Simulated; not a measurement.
# AlN: energies, forces and stress near the listed structure

How do energy, forces, pressure and gap of AlN change under moves of single atoms, random distortions, distortions that keep the symmetry? Each case is one self-consistent run.

Method: DFT PBE, scalar-relativistic, plane waves, PAW.

### 1 The starting structure

Symmetry: Fm-3m, No. 225, cubic system. Conventional cell: a = 4.069 Å, b = 4.069 Å, c = 4.069 Å, α = 90.00°, β = 90.00°, γ = 90.00°. Al (site symmetry m-3m) is surrounded by 6 N at 2.03 Å. N (site symmetry m-3m) is surrounded by 6 Al at 2.03 Å.

Structure file:

```cif
data_structure
_symmetry_space_group_name_H-M 'Fm-3m'
_symmetry_Int_Tables_number 225
_cell_length_a 4.0690
_cell_length_b 4.0690
_cell_length_c 4.0690
_cell_angle_alpha 90.000
_cell_angle_beta 90.000
_cell_angle_gamma 90.000
_cell_volume 67.37
loop_
_atom_site_label
_atom_site_type_symbol
_atom_site_symmetry_multiplicity
_atom_site_Wyckoff_symbol
_atom_site_fract_x
_atom_site_fract_y
_atom_site_fract_z
_atom_site_occupancy
Al1 Al 4 b 0.50000 0.00000 0.00000 1
N1 N 4 a 0.00000 0.00000 0.00000 1
```

The structure comes from the Materials Project (structure only).

### 2 A distortion that keeps the symmetry

The change: strain xx, yy, zz, yz, xz, xy = +2.7, +2.7, +2.7, +0.0, +0.0, +0.0 %.

input.yaml reads:

```yaml
crystal:
  lattice:
    - [0.0, 2.0903858643, 2.0903858643]
    - [2.0903858643, 0.0, 2.0903858643]
    - [2.0903858643, 2.0903858643, 0.0]
  atoms:
    - { symbol: Al, position: [0.5, 0.5, 0.5] }
    - { symbol: "N", position: [0.0, 0.0, 0.0] }
basis:
  ecutwfc: 420
kpoints:
  mp_grid: { grid: [10, 10, 10] }
hamiltonian:
  xc: pbe
scf:
  occupations: { method: gaussian, width: 0.02 }
output:
  forces: true
  stress: true
  eigenvalues: true
```

Started as:

```console
$ dft run input.yaml --threads 1 --pin off --max-ram 1331MiB --backend cpu --events-out ev --progress --plain --runs-dir out
```

Log, shortened:

```text
Warning: RAYON_NUM_THREADS=1 ignored (pool sized by the plan → 1); use --threads N
[...]
Pseudopotentials: kind: paw
Pseudopotential: Al, paw, valence charge 3, recommended cutoff 420 eV (normal), Al.paw
Pseudopotential: N, paw, valence charge 5, recommended cutoff 420 eV (normal), N.paw
Functional definition: PBE
[...]
Crystal: 2 atoms, lattice volume = 18.269 Å³
Basis set: ecut = 420 eV, 339 PW (Γ), exchange–correlation on 40×40×40 points (8 copies of the dense FFT grid, shifted against one another)
Bands: 8, of which v1, the nominal top of the filled ones, is band 4 counted from 1 (3 counted from 0)
Symmetry: 48 space group operations
Space group: Fm-3m (ITA 225), of the structure as read, at distance tolerance 2.6e-5 Å
k-points: 47 of 1000
[...]
SCF iter   1: F=—  HF=-923.835981 eV  |F-HF|=—  |Δ(HF+E_count)|=         —  Δρ=1.20e-3  dr2=7.40e-5  ethr=1.77e-3  ⟨swp⟩=4.7  Hψ=2593  notcnv=0
[...]
SCF iter   6: F=-923.836064 eV  HF=-923.836064 eV  |F-HF|=5.30e-11  |Δ(HF+E_count)|=   2.52e-9  Δρ=7.40e-7  dr2=7.24e-11  ethr=2.56e-11  ⟨swp⟩=1.3  Hψ=1180  notcnv=0
[...]
SCF converged after 6 iterations
Free energy (F): -923.836064 eV
[...]
E sigma→0 (E₀):  -923.836064 eV
Fermi energy:    11.707374 eV
[...]
--- Forces (eV/Å), atoms counted from 1 ---
  atom   1  Al     0.00000000     0.00000000    -0.00000000
  atom   2  N     -0.00000000     0.00000000    -0.00000000
[...]
--- Stress (GPa, compression-positive) ---
      -17.168284       0.000000       0.000000
        0.000000     -17.168284       0.000000
       -0.000000      -0.000000     -17.168284
  P = ⅓ Tr σ = -17.1683 GPa (-171.683 kbar)
--- Band table (eV; the first three rows and the last of 47) ---
  k-point 0: bands = ["-6.8098", "9.8575", "9.8575", "9.8575", "14.1545", "21.6384", "21.6384", "21.6384"]
[...]
```

Run time: 1.3 s. Hardware: 1 thread of an x86-64 CPU, shared host; peak memory 0.28 GiB.

### 3 A single atom displaced

The change: atom 2 (N) moved by 0.15 Å.

input.yaml reads:

```yaml
crystal:
  lattice:
    - [0.0, 2.034518, 2.034518]
    - [2.034518, 0.0, 2.034518]
    - [2.034518, 2.034518, 0.0]
  atoms:
    - { symbol: Al, position: [0.5, 0.5, 0.5] }
    - { symbol: "N", position: [0.0527323917, 0.0126688483, -0.0460428465] }
basis:
  ecutwfc: 420
kpoints:
  mp_grid: { grid: [10, 10, 10] }
hamiltonian:
  xc: pbe
scf:
  occupations: { method: gaussian, width: 0.02 }
output:
  forces: true
  stress: true
  eigenvalues: true
  populations: true
```

Started as:

```console
$ dft run input.yaml --threads 1 --pin off --max-ram 1331MiB --backend cpu --events-out ev --progress --plain --runs-dir out
```

Log, shortened:

```text
Warning: RAYON_NUM_THREADS=1 ignored (pool sized by the plan → 1); use --threads N
[...]
Pseudopotentials: kind: paw
Pseudopotential: Al, paw, valence charge 3, recommended cutoff 420 eV (normal), Al.paw
Pseudopotential: N, paw, valence charge 5, recommended cutoff 420 eV (normal), N.paw
Functional definition: PBE
[...]
Crystal: 2 atoms, lattice volume = 16.843 Å³
Basis set: ecut = 420 eV, 331 PW (Γ), exchange–correlation on 40×40×40 points (8 copies of the dense FFT grid, shifted against one another)
Bands: 8, of which v1, the nominal top of the filled ones, is band 4 counted from 1 (3 counted from 0)
Symmetry: 1 space group operations
Space group: P1 (ITA 1), of the structure as read, at distance tolerance 2.6e-5 Å
k-points: 504 of 1000 (time reversal used)
[...]
SCF iter   1: F=—  HF=-923.839049 eV  |F-HF|=—  |Δ(HF+E_count)|=         —  Δρ=1.49e-3  dr2=1.65e-4  ethr=1.77e-3  ⟨swp⟩=4.6  Hψ=28068  notcnv=0
[...]
SCF iter   6: F=-923.839174 eV  HF=-923.839174 eV  |F-HF|=2.89e-11  |Δ(HF+E_count)|=   2.90e-9  Δρ=6.81e-7  dr2=2.33e-11  ethr=7.21e-11  ⟨swp⟩=1.2  Hψ=12718  notcnv=0
[...]
SCF converged after 6 iterations
Free energy (F): -923.839174 eV
[...]
E sigma→0 (E₀):  -923.839174 eV
Fermi energy:    13.127448 eV
[...]
--- Forces (eV/Å), atoms counted from 1 ---
  atom   1  Al    -0.42518590     0.08002193     0.99091318
  atom   2  N      0.42518473    -0.08002153    -0.99091326
[...]
--- Stress (GPa, compression-positive) ---
        2.081909       0.019916       0.311093
        0.019915      -0.381548      -0.056707
        0.311118      -0.056713       9.656647
  P = ⅓ Tr σ = 3.7857 GPa (37.857 kbar)
--- Band table (eV; the first three rows and the last of 504) ---
  k-point 0: bands = ["-6.4201", "10.8421", "10.9272", "10.9403", "16.2869", "23.0066", "23.0645", "23.1122"]
[...]
--- Löwdin populations: 2 sites ---
  site symbol       q [e]
     0     Al      1.9125
     1      N      6.0112
  spilling = 0.009537 (of n_electrons = 8.000000)
```

Wall time 16 s (1 thread of an x86-64 CPU, shared host); peak memory 0.39 GiB.

By site:

| atom | Löwdin electrons |
| --- | --- |
| Al1 | 1.91 |
| N2 | 6.01 |

Sizes of the forces (eV/Å): Al1 1.08, N2 1.08.

### 4 Strain and moves within the space group

Against the listed cell: strain xx, yy, zz, yz, xz, xy = +0.5, +0.5, +0.5, +0.0, +0.0, +0.0 %.

input.yaml reads:

```yaml
crystal:
  lattice:
    - [0.0, 2.0438767828, 2.0438767828]
    - [2.0438767828, 0.0, 2.0438767828]
    - [2.0438767828, 2.0438767828, 0.0]
  atoms:
    - { symbol: Al, position: [0.5, 0.5, 0.5] }
    - { symbol: "N", position: [0.0, 0.0, 0.0] }
basis:
  ecutwfc: 420
kpoints:
  mp_grid: { grid: [10, 10, 10] }
hamiltonian:
  xc: pbe
scf:
  occupations: { method: gaussian, width: 0.02 }
output:
  forces: true
  stress: true
  eigenvalues: true
```

Started as:

```console
$ dft run input.yaml --threads 1 --pin off --max-ram 1331MiB --backend cpu --events-out ev --progress --plain --runs-dir out
```

Log, shortened:

```text
Warning: RAYON_NUM_THREADS=1 ignored (pool sized by the plan → 1); use --threads N
[...]
Pseudopotentials: kind: paw
Pseudopotential: Al, paw, valence charge 3, recommended cutoff 420 eV (normal), Al.paw
Pseudopotential: N, paw, valence charge 5, recommended cutoff 420 eV (normal), N.paw
Functional definition: PBE
[...]
Crystal: 2 atoms, lattice volume = 17.076 Å³
Basis set: ecut = 420 eV, 331 PW (Γ), exchange–correlation on 40×40×40 points (8 copies of the dense FFT grid, shifted against one another)
Bands: 8, of which v1, the nominal top of the filled ones, is band 4 counted from 1 (3 counted from 0)
Symmetry: 48 space group operations
Space group: Fm-3m (ITA 225), of the structure as read, at distance tolerance 2.6e-5 Å
k-points: 47 of 1000
[...]
SCF iter   1: F=—  HF=-923.914470 eV  |F-HF|=—  |Δ(HF+E_count)|=         —  Δρ=1.22e-3  dr2=5.95e-5  ethr=1.77e-3  ⟨swp⟩=4.8  Hψ=2585  notcnv=0
[...]
SCF iter   6: F=-923.914606 eV  HF=-923.914606 eV  |F-HF|=2.97e-11  |Δ(HF+E_count)|=   1.15e-9  Δρ=1.16e-6  dr2=1.40e-10  ethr=1.27e-10  ⟨swp⟩=1.5  Hψ=1252  notcnv=0
[...]
SCF converged after 6 iterations
Free energy (F): -923.914606 eV
[...]
E sigma→0 (E₀):  -923.914606 eV
Fermi energy:    12.925071 eV
[...]
--- Forces (eV/Å), atoms counted from 1 ---
  atom   1  Al     0.00000000     0.00000000    -0.00000000
  atom   2  N     -0.00000000     0.00000000    -0.00000000
[...]
--- Stress (GPa, compression-positive) ---
       -3.107029       0.000000      -0.000000
        0.000000      -3.107029       0.000000
       -0.000000       0.000000      -3.107029
  P = ⅓ Tr σ = -3.1070 GPa (-31.070 kbar)
--- Band table (eV; the first three rows and the last of 47) ---
  k-point 0: bands = ["-6.4774", "10.7673", "10.7673", "10.7673", "15.9704", "22.7698", "22.7698", "22.7698"]
[...]
```

It took 1.4 s on 1 thread of an x86-64 CPU, shared host; peak memory 0.28 GiB.

### 5 Variant: xc lda, dr2_threshold 1.0e-05

input.yaml, as its differences from that of step 4:

```diff
@@ -13,8 +13,9 @@
 hamiltonian:
-  xc: pbe
+  xc: lda
 scf:
   occupations: { method: gaussian, width: 0.02 }
+  convergence: { dr2_threshold: 1.0e-05 }
 output:
   forces: true
+  eigenvalues: true
   stress: true
-  eigenvalues: true
```

Started as:

```console
$ dft run input.yaml --threads 1 --pin off --max-ram 1331MiB --backend cpu --events-out ev --progress --plain --runs-dir out
```

Log, shortened:

```text
Warning: scf.convergence.dr2_threshold = 1e-5 eV is looser than this run's default, which is 1e-7 eV or tighter. The error in the forces grows as the threshold's square root, so leave the key out unless less accurate forces are enough
Warning: output.stress: scf.convergence.dr2_threshold = 1e-5 eV is looser than the 2e-10 eV advised for a printed stress (1e-10 eV for each atom of the cell: 2). What an SCF threshold leaves in a stress goes as its square root, and in the free energy as the threshold itself, and one [...]
Warning: RAYON_NUM_THREADS=1 ignored (pool sized by the plan → 1); use --threads N
[...]
Pseudopotentials: kind: paw
Pseudopotential: Al, paw, valence charge 3, recommended cutoff 420 eV (normal), Al.paw
Pseudopotential: N, paw, valence charge 5, recommended cutoff 420 eV (normal), N.paw
Functional definition: SPW92
[...]
Crystal: 2 atoms, lattice volume = 17.076 Å³
Basis set: ecut = 420 eV, 331 PW (Γ)
Bands: 8, of which v1, the nominal top of the filled ones, is band 4 counted from 1 (3 counted from 0)
Symmetry: 48 space group operations
Space group: Fm-3m (ITA 225), of the structure as read, at distance tolerance 2.6e-5 Å
k-points: 47 of 1000
[...]
SCF iter   1: F=—  HF=-889.624275 eV  |F-HF|=—  |Δ(HF+E_count)|=         —  Δρ=9.08e-3  dr2=1.45e-2  ethr=1.77e-3  ⟨swp⟩=4.9  Hψ=2647  notcnv=0
[...]
SCF iter   6: F=-889.619238 eV  HF=-889.619238 eV  |F-HF|=1.26e-11  |Δ(HF+E_count)|=   1.08e-9  Δρ=6.25e-7  dr2=3.36e-11  ethr=7.52e-11  ⟨swp⟩=1.4  Hψ=1246  notcnv=0
[...]
SCF converged after 6 iterations
Free energy (F): -889.619238 eV
[...]
E sigma→0 (E₀):  -889.619238 eV
Fermi energy:    12.556346 eV
[...]
--- Forces (eV/Å), atoms counted from 1 ---
  atom   1  Al     0.00000000    -0.00000000     0.00000000
  atom   2  N     -0.00000000     0.00000000    -0.00000000
[...]
--- Stress (GPa, compression-positive) ---
      -14.081547      -0.000000       0.000000
       -0.000000     -14.081547       0.000000
       -0.000000      -0.000000     -14.081547
  P = ⅓ Tr σ = -14.0815 GPa (-140.815 kbar)
--- Band table (eV; the first three rows and the last of 47) ---
  k-point 0: bands = ["-6.6293", "10.4752", "10.4752", "10.4752", "15.7623", "22.3446", "22.3446", "22.3446"]
[...]
```

Wall time 1.5 s (1 thread of an x86-64 CPU, shared host); peak memory 0.27 GiB.

| run | ending | energy change | pressure (GPa) | gap (eV) | force (eV/Å) | cycles | time |
| --- | --- | --- | --- | --- | --- | --- | --- |
| step 4 | converged | - | -3.1 | 4.32 | 0.00 | 6 | 1.4 s |
| variant | converged | not comparable | -14.1 | 4.16 | 0.00 | 6 | 1.5 s |

A change of functional puts the total energy on another scale; the pressure goes from -3.1 to -14.1 GPa and the gap on the mesh goes from 4.32 to 4.16 eV. At this fixed cell a lower pressure means that this functional prefers a smaller volume than the reference.

### 6 One atom moved

Against the listed cell: atom 1 (Al) moved by 0.38 Å.

input.yaml reads:

```yaml
crystal:
  lattice:
    - [0.0, 2.034518, 2.034518]
    - [2.034518, 0.0, 2.034518]
    - [2.034518, 2.034518, 0.0]
  atoms:
    - { symbol: Al, position: [0.5921594206, 0.4078405794, 0.5921594206] }
    - { symbol: "N", position: [0.0, 0.0, 0.0] }
basis:
  ecutwfc: 420
kpoints:
  mp_grid: { grid: [10, 10, 10] }
hamiltonian:
  xc: pbe
scf:
  occupations: { method: gaussian, width: 0.02 }
output:
  forces: true
  stress: true
  eigenvalues: true
  populations: true
```

Started as:

```console
$ dft run input.yaml --threads 1 --pin off --max-ram 1331MiB --backend cpu --events-out ev --progress --plain --runs-dir out
```

Log, shortened:

```text
Warning: RAYON_NUM_THREADS=1 ignored (pool sized by the plan → 1); use --threads N
[...]
Pseudopotentials: kind: paw
Pseudopotential: Al, paw, valence charge 3, recommended cutoff 420 eV (normal), Al.paw
Pseudopotential: N, paw, valence charge 5, recommended cutoff 420 eV (normal), N.paw
Functional definition: PBE
[...]
Crystal: 2 atoms, lattice volume = 16.843 Å³
Basis set: ecut = 420 eV, 331 PW (Γ), exchange–correlation on 40×40×40 points (8 copies of the dense FFT grid, shifted against one another)
Bands: 8, of which v1, the nominal top of the filled ones, is band 4 counted from 1 (3 counted from 0)
Symmetry: 8 space group operations
Space group: I4mm (ITA 107), of the structure as read, at distance tolerance 2.6e-5 Å
k-points: 102 of 1000 (time reversal used)
[...]
SCF iter   1: F=—  HF=-923.151054 eV  |F-HF|=—  |Δ(HF+E_count)|=         —  Δρ=2.80e-3  dr2=6.55e-4  ethr=1.77e-3  ⟨swp⟩=4.9  Hψ=5826  notcnv=0
[...]
SCF iter   6: F=-923.151452 eV  HF=-923.151452 eV  |F-HF|=6.15e-10  |Δ(HF+E_count)|=   7.54e-9  Δρ=3.16e-6  dr2=9.82e-10  ethr=2.49e-10  ⟨swp⟩=1.3  Hψ=2638  notcnv=0
[...]
SCF converged after 6 iterations
Free energy (F): -923.151452 eV
[...]
E sigma→0 (E₀):  -923.151452 eV
Fermi energy:    12.858753 eV
[...]
--- Forces (eV/Å), atoms counted from 1 ---
  atom   1  Al     0.00000000    -5.81771042     0.00000000
  atom   2  N      0.00000000     5.81766637     0.00000000
[...]
--- Stress (GPa, compression-positive) ---
       -3.981903       0.000000       0.000000
        0.000000      86.321285       0.000000
        0.000000       0.000000      -3.981903
  P = ⅓ Tr σ = 26.1192 GPa (261.192 kbar)
--- Band table (eV; the first three rows and the last of 102) ---
  k-point 0: bands = ["-6.4851", "10.2977", "10.7785", "10.7785", "15.9740", "23.2747", "23.3464", "23.3464"]
[...]
--- Löwdin populations: 2 sites ---
  site symbol       q [e]
     0     Al      1.8720
     1      N      6.0475
  spilling = 0.010063 (of n_electrons = 8.000000)
```

Run time: 4 s. Hardware: 1 thread of an x86-64 CPU, shared host; peak memory 0.3 GiB.

By site:

| atom | Löwdin electrons |
| --- | --- |
| Al1 | 1.87 |
| N2 | 6.05 |

### 7 Again, with mp_grid.grid [7, 7, 7], occupations.method fermi_dirac, occupations.width 0.025

input.yaml, as its differences from that of step 6:

```diff
@@ -11,3 +11,3 @@
 kpoints:
-  mp_grid: { grid: [10, 10, 10] }
+  mp_grid: { grid: [7, 7, 7] }
 hamiltonian:
@@ -15,7 +15,6 @@
 scf:
-  occupations: { method: gaussian, width: 0.02 }
+  occupations: { method: fermi_dirac, width: 0.025 }
 output:
   forces: true
+  eigenvalues: true
   stress: true
-  eigenvalues: true
-  populations: true
```

Started as:

```console
$ dft run input.yaml --threads 1 --pin off --max-ram 1331MiB --backend cpu --events-out ev --progress --plain --runs-dir out
```

Log, shortened:

```text
Warning: RAYON_NUM_THREADS=1 ignored (pool sized by the plan → 1); use --threads N
[...]
Pseudopotentials: kind: paw
Pseudopotential: Al, paw, valence charge 3, recommended cutoff 420 eV (normal), Al.paw
Pseudopotential: N, paw, valence charge 5, recommended cutoff 420 eV (normal), N.paw
Functional definition: PBE
[...]
Crystal: 2 atoms, lattice volume = 16.843 Å³
Basis set: ecut = 420 eV, 331 PW (Γ), exchange–correlation on 40×40×40 points (8 copies of the dense FFT grid, shifted against one another)
Bands: 8, of which v1, the nominal top of the filled ones, is band 4 counted from 1 (3 counted from 0)
Symmetry: 8 space group operations
Space group: I4mm (ITA 107), of the structure as read, at distance tolerance 2.6e-5 Å
k-points: 40 of 343 (time reversal used)
[...]
SCF iter   1: F=—  HF=-923.149944 eV  |F-HF|=—  |Δ(HF+E_count)|=         —  Δρ=2.80e-3  dr2=6.46e-4  ethr=1.77e-3  ⟨swp⟩=4.8  Hψ=2276  notcnv=0
[...]
SCF iter   6: F=-923.150337 eV  HF=-923.150337 eV  |F-HF|=3.10e-10  |Δ(HF+E_count)|=   1.79e-8  Δρ=2.50e-6  dr2=5.52e-10  ethr=6.85e-10  ⟨swp⟩=2.2  Hψ=1100  notcnv=0
[...]
SCF converged after 6 iterations
Free energy (F): -923.150337 eV
[...]
E sigma→0 (E₀):  -923.150337 eV
Fermi energy:    13.009682 eV
[...]
--- Forces (eV/Å), atoms counted from 1 ---
  atom   1  Al     0.00000000    -5.81662998     0.00000000
  atom   2  N      0.00000000     5.81659818     0.00000000
[...]
--- Stress (GPa, compression-positive) ---
       -3.982332      -0.000000       0.000000
       -0.000000      86.296838      -0.000000
        0.000000       0.000000      -3.982332
  P = ⅓ Tr σ = 26.1107 GPa (261.107 kbar)
--- Band table (eV; the first three rows and the last of 40) ---
  k-point 0: bands = ["-6.4842", "10.2992", "10.7800", "10.7800", "15.9749", "23.2749", "23.3465", "23.3465"]
[...]
```

Run time: 1.6 s. Hardware: 1 thread of an x86-64 CPU, shared host; peak memory 0.27 GiB.

| run | ending | energy change | pressure (GPa) | gap (eV) | force (eV/Å) | cycles | time |
| --- | --- | --- | --- | --- | --- | --- | --- |
| step 6 | converged | 0 | 26.1 | 4.16 | 5.82 | 6 | 4 s |
| variant | converged | +0.6 meV/atom (σ→0) | 26.1 | 4.48 | 5.82 | 6 | 1.6 s |

Changing the k-point mesh and smearing moves the energy by +0.6 meV/atom (σ→0 values), and the gap on the mesh goes from 4.16 to 4.48 eV. A gap read on a mesh depends on which points the mesh holds, so that change can be sampling alone. Cost: 1.6 s against 4 s.

### 8 Random moves and strain, cell strained

Against the listed cell: strain xx, yy, zz, yz, xz, xy = -2.1, -4.0, -3.2, -0.1, +0.3, +0.2 %; atoms moved by 0.15 Å root mean square, at most 0.15 Å.

input.yaml reads:

```yaml
crystal:
  lattice:
    - [0.010742255, 1.9514689752, 1.9682740939]
    - [1.9980390923, 0.0030924674, 1.9759238816]
    - [1.9973880465, 1.9584677172, 0.0037435131]
  atoms:
    - { symbol: Al, position: [0.5241138196, 0.4823004761, 0.4492508791] }
    - { symbol: "N", position: [-0.0241138196, 0.0176995239, 0.0507491209] }
basis:
  ecutwfc: 420
kpoints:
  mp_grid: { grid: [10, 10, 10] }
hamiltonian:
  xc: pbe
scf:
  occupations: { method: gaussian, width: 0.02 }
output:
  forces: true
  stress: true
  eigenvalues: true
```

Started as:

```console
$ dft run input.yaml --threads 1 --pin off --max-ram 1331MiB --backend cpu --events-out ev --progress --plain --runs-dir out
```

Log, shortened:

```text
Warning: RAYON_NUM_THREADS=1 ignored (pool sized by the plan → 1); use --threads N
[...]
Pseudopotentials: kind: paw
Pseudopotential: Al, paw, valence charge 3, recommended cutoff 420 eV (normal), Al.paw
Pseudopotential: N, paw, valence charge 5, recommended cutoff 420 eV (normal), N.paw
Functional definition: PBE
[...]
Crystal: 2 atoms, lattice volume = 15.336 Å³
Basis set: ecut = 420 eV, 311 PW (Γ), exchange–correlation on 40×40×40 points (8 copies of the dense FFT grid, shifted against one another)
Bands: 8, of which v1, the nominal top of the filled ones, is band 4 counted from 1 (3 counted from 0)
Symmetry: 1 space group operations
Space group: P1 (ITA 1), of the structure as read, at distance tolerance 2.5e-5 Å
k-points: 504 of 1000 (time reversal used)
[...]
SCF iter   1: F=—  HF=-923.310172 eV  |F-HF|=—  |Δ(HF+E_count)|=         —  Δρ=4.20e-3  dr2=2.01e-3  ethr=1.77e-3  ⟨swp⟩=5.1  Hψ=29691  notcnv=0
[...]
SCF iter   6: F=-923.309972 eV  HF=-923.309972 eV  |F-HF|=1.14e-13  |Δ(HF+E_count)|=   7.52e-9  Δρ=6.31e-7  dr2=2.54e-11  ethr=6.82e-11  ⟨swp⟩=1.3  Hψ=14700  notcnv=0
[...]
SCF converged after 6 iterations
Free energy (F): -923.309972 eV
[...]
E sigma→0 (E₀):  -923.309972 eV
Fermi energy:    14.676650 eV
[...]
--- Forces (eV/Å), atoms counted from 1 ---
  atom   1  Al     3.68689317     0.97358091    -0.16071722
  atom   2  N     -3.68689188    -0.97357667     0.16071511
[...]
--- Stress (GPa, compression-positive) ---
       77.808739      -5.909883      -0.843985
       -5.909756      36.389097       0.938920
       -0.844003       0.938910      24.873825
  P = ⅓ Tr σ = 46.3572 GPa (463.572 kbar)
--- Band table (eV; the first three rows and the last of 504) ---
  k-point 0: bands = ["-5.9369", "11.9268", "12.1253", "12.2250", "18.7645", "24.6577", "25.0661", "25.1489"]
[...]
```

Wall time 13 s (1 thread of an x86-64 CPU, shared host); peak memory 0.39 GiB.

### 9 Summary of results

| step | case | energy (meV/atom) | pressure (GPa) | largest force (eV/Å) | gap on the mesh (eV) |
| --- | --- | --- | --- | --- | --- |
| 2 | a distortion that keeps the symmetry | +0.0 | -17.2 | 0.00 | 3.70 |
| 3 | a single atom displaced | -1.6 | 3.8 | 1.08 | 4.37 |
| 4 | strain and moves within the space group | -39.3 | -3.1 | 0.00 | 4.32 |
| 6 | one atom moved | +342.3 | 26.1 | 5.82 | 4.16 |
| 8 | random moves and strain, cell strained | +263.0 | 46.4 | 3.82 | 4.90 |

Energies are counted from step 2, with the smearing taken to zero. 

Among the distorted cells of the listed formula and level the largest force, 5.82 eV/Å, comes in step 6, shared by 2 atoms. Among the distorted cells of the listed formula and level the gap runs from 3.70 eV to 4.90 eV.

The gaps are Kohn-Sham values of a semilocal functional, not quasiparticle or optical gaps.
